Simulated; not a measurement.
# TiH+ (quintet): inputs that go wrong at distance Ti1–H2 = 5.919 Å

3 inputs are run for TiH+ (quintet) as typed; the log has to tell whether the result can be used and what must change.

Computed with an electronic-structure code, Gaussian basis. Level: the settings change from run to run.

49 further runs of the same task are left out: 22 for a known fault of the program, 18 that didn't finish, 9 set aside as unsound or not needed.

## Step 1: The geometry

The geometry derives from a PBE0/def2-TZVP stationary point (not a proven minimum). One bond is set to the value named and the two fragments are kept rigid.

2 atoms, charge 1, spin multiplicity 5.

Atoms are counted from 1 here; the program's logs count them from 0.

No contacts short enough for the rule that draws bonds.

Geometry (Å):

```
Ti    0.0000    0.0000    0.0000
H     0.0000    0.0000    5.9190
```

## Step 2: Try 1

File in.yaml:

```yaml
crystal:
  periodic: [false, false, false]
  atoms:
    - {symbol: Ti, position_ang: [0.000000, 0.000000, 0.000000]}
    - {symbol: H, position_ang: [0.000000, 0.000000, 5.919000]}
basis:
  gaussian: {orbitals: "6-31G*"}
total_charge: 1
magnetization: {spin_polarized: false, initial_magnetization: 4}
correlation: {method: sc_nevpt2, electrons: outside_noble_gas, active_space: {window: {electrons: 4, orbitals: 6}, states: [{multiplicity: 5, weights: [1, 1, 1]}]}}
output: {forces: true}
```

The run is started by

```bash
$ dft run in.yaml --threads 1 --pin off --events-out ev --progress --plain --max-ram 2393MiB
```

Standard output:

```text
Functional definition: HF
  name "HF"
  cite "Fock, Z. Phys. 61, 126 (1930) doi:10.1007/BF01340294"
  parent pbe
  exchange = exact_x
  correlation = 0
624 factors; integrals over basis functions are off by at most 1.7e-7 eV
mean field evaluation 1: about -23091.5417 eV, gradient 1.1e1 eV
mean field evaluation 2: about -23091.5466 eV, gradient 1.1e1 eV
mean field evaluation 4: about -23092.1245 eV, gradient 1.3e0 eV
mean field evaluation 8: about -23092.2573 eV, gradient 5.2e-1 eV
mean field evaluation 16: about -23092.2766 eV, gradient 6.8e-5 eV
mean field evaluation 32: about -23092.2766 eV, gradient 1.7e-8 eV
mean field evaluation 64: about -23091.9566 eV, gradient 1.0e0 eV
mean field evaluation 96: about -23092.2748 eV, gradient 1.4e-1 eV
mean field evaluation 128: about -23092.2766 eV, gradient 2.6e-6 eV
mean field evaluation 160: about -23092.2766 eV, gradient 3.0e-4 eV
mean field evaluation 192: about -23092.2766 eV, gradient 4.0e-4 eV
mean field evaluation 224: about -23092.2766 eV, gradient 1.8e-3 eV
mean field evaluation 256: about -23092.1366 eV, gradient 2.3e0 eV
mean field evaluation 288: about -23091.4960 eV, gradient 1.1e1 eV
mean field evaluation 320: about -23091.0096 eV, gradient 5.6e-1 eV
mean field evaluation 352: about -23091.9600 eV, gradient 7.6e-5 eV
mean field evaluation 384: about -23092.2766 eV, gradient 5.1e-4 eV
mean field evaluation 416: about -23092.2429 eV, gradient 3.6e0 eV
mean field evaluation 448: about -23092.2766 eV, gradient 1.2e-5 eV
mean field evaluation 480: about -23092.2766 eV, gradient 1.6e-3 eV
mean field evaluation 512: about -23091.9603 eV, gradient 3.1e-1 eV
mean field evaluation 544: about -23092.2766 eV, gradient 3.4e-5 eV
mean field evaluation 576: about -23092.2086 eV, gradient 2.0e0 eV
mean field -23092.27659155 eV, -848.6255122321 hartree, gradient 2.4e-6 eV, S^2 6.000000; 27 other end points of the search recorded, 0 dependent functions left out
reference -23092.27659155 eV, -848.6255122321 hartree; 13, 9 occupied and 25, 29 virtual orbitals, 624 factors
state -23092.25845797 eV, -848.6248458356 hartree
state -23092.24069447 eV, -848.6241930389 hartree
state -23092.24067868 eV, -848.6241924585 hartree
state -23092.25845797 eV, -848.6248458356 hartree; corrected -23092.42709890 eV, -848.6310432752 hartree
state -23092.24069447 eV, -848.6241930389 hartree; corrected -23092.40903811 eV, -848.6303795534 hartree
state -23092.24067868 eV, -848.6241924585 hartree; corrected -23092.40902231 eV, -848.6303789730 hartree
state -23092.25845713 eV, -848.6248458045 hartree
state -23092.24068723 eV, -848.6241927727 hartree
state -23092.24068512 eV, -848.6241926954 hartree
state -23092.25845713 eV, -848.6248458045 hartree; corrected -23092.42709712 eV, -848.6310432100 hartree
state -23092.24068723 eV, -848.6241927727 hartree; corrected -23092.40903085 eV, -848.6303792866 hartree
state -23092.24068512 eV, -848.6241926954 hartree; corrected -23092.40902874 eV, -848.6303792093 hartree
state -23092.25845797 eV, -848.6248458356 hartree; corrected -23092.42709890 eV, -848.6310432752 hartree
state -23092.24069447 eV, -848.6241930389 hartree; corrected -23092.40903811 eV, -848.6303795534 hartree
state -23092.24067868 eV, -848.6241924585 hartree; corrected -23092.40902231 eV, -848.6303789730 hartree
1 active orbitals were swapped for others, from the solution at -23092.24660983 eV, -848.6244104242 hartree to that at -23092.24661037 eV, -848.6244104443 hartree; typed "places" are swapped only where nearly empty or full, and so, without "given_window_search", are "orbital_numbers", "shells" and a window whose orbitals a file names under [Active]
the calculation of the forces begins
Error: the states of a degenerate level are corrected as a mixture or, around a root, unlike, which has no forces
```

Wall time 16 s (1 thread of Arm Neoverse V1, shared host).

What is wrong: The run stopped with an error. It says: «the states of a degenerate level are corrected as a mixture or, around a root, unlike, which has no forces». 

## Step 3: Try 2

File in.yaml:

```yaml
crystal:
  periodic: [false, false, false]
  atoms:
    - {symbol: Ti, position_ang: [0.000000, 0.000000, 0.000000]}
    - {symbol: H, position_ang: [0.000000, 0.000000, 5.919000]}
basis:
  gaussian: {orbitals: def2-SVP, fitting: {mean_field: def2-universal-jkfit}}
total_charge: 1
magnetization: {spin_polarized: false, initial_magnetization: 4}
correlation: {active_space: {ras: {orbitals: [0, 4, 23], electrons: 5, max_holes: 2, max_particles: 2}, fixed_orbitals: true}}
output: {forces: true}
```

Same command.

Standard output:

```text
Functional definition: HF
  name "HF"
  cite "Fock, Z. Phys. 61, 126 (1930) doi:10.1007/BF01340294"
  parent pbe
  exchange = exact_x
  correlation = 0
282 factors; integrals over basis functions are off by at most 7.1e-1 eV
mean field evaluation 1: about -23090.1926 eV, gradient 9.0e0 eV
mean field evaluation 2: about -23090.7707 eV, gradient 2.6e0 eV
mean field evaluation 4: about -23090.9013 eV, gradient 1.1e0 eV
mean field evaluation 8: about -23091.0550 eV, gradient 5.0e-1 eV
mean field evaluation 16: about -23091.0565 eV, gradient 1.3e-8 eV
mean field evaluation 32: about -23090.7288 eV, gradient 1.2e0 eV
mean field evaluation 64: about -23091.0565 eV, gradient 1.6e-7 eV
mean field evaluation 96: about -23090.4063 eV, gradient 8.2e-1 eV
mean field evaluation 128: about -23091.0009 eV, gradient 1.1e0 eV
mean field evaluation 160: about -23090.3375 eV, gradient 1.6e0 eV
mean field -23091.05650068 eV, -848.5806747199 hartree, gradient 1.9e-10 eV, S^2 6.000000; 17 other end points of the search recorded, 0 dependent functions left out
reference -23091.05650068 eV, -848.5806747199 hartree; 13, 9 occupied and 23, 27 virtual orbitals, 282 factors
Error: 5 electrons in 27 orbitals form no window around the highest filled level of the reference
```

Wall time 2.1 s (1 thread of Arm Neoverse V1, shared host).

Diagnosis: The run stopped with an error. The electron count of the restricted space is wrong. Cure: count the correlated electrons again.

## Step 4: Try 3

File in.yaml:

```yaml
crystal:
  periodic: [false, false, false]
  atoms:
    - {symbol: Ti, position_ang: [0.000000, 0.000000, 0.000000]}
    - {symbol: H, position_ang: [0.000000, 0.000000, 5.919000]}
basis:
  gaussian: {orbitals: "6-31G*"}
total_charge: 1
magnetization: {spin_polarized: false, initial_magnetization: 4}
correlation: {method: sc_nevpt2, electrons: outside_noble_gas, active_space: {window: {electrons: 4, orbitals: 6}}}
frozen_core: true
```

Launched as before.

Standard output:

```text
Error: YAML parse error: error: line 11 column 1: unknown field `frozen_core`, expected one of crystal, accuracy, basis, kpoints, hamiltonian, magnetization, projection, total_charge, correlation, batch, efield, external_charges, scf, relax, neb, saddle, md, ramp, phonons, dielectric, real_time, elastic, magnetic_configurations, gw, evaluate, workflow, output, checkpoint, execution
  --> <input>:11:1
   |
 9 | magnetization: {spin_polarized: false, initial_magnetization: 4}
10 | correlation: {method: sc_nevpt2, electrons: outside_noble_gas, ac…
11 | frozen_core: true
   | ^ unknown field `frozen_core`, expected one of crystal, accuracy, basis, kpoints, hamiltonian, magnetization, projection, total_charge, correlation, batch, efield, external_charges, scf, relax, neb, saddle, md, ramp, phonons, dielectric, real_time, elastic, magnetic_configurations, gw, evaluate, workflow, output, checkpoint, execution
```

Run time: 0.03 s. Hardware: 1 thread of Arm Neoverse V1, shared host.

**Diagnosis.** The run was refused. The input holds a key that the program doesn't read here. Cure: remove it or spell it as the reference does.

## Step 5: How the runs ended

```csv
try,level,ended,cause,time
1,"NEVPT2(4,6)/6-31G*",stopped by an error,"the states of a degenerate level are corrected as a mixture or, around a root, unlike, which has no forces",16 s
2,CISD/def2-SVP,stopped by an error,the electron count of the restricted space is wrong,2.1 s
3,"NEVPT2(4,6)/6-31G*",refused,the input holds a key that the program doesn't read here,0.03 s
```

2 stopped by an error, 1 refused.
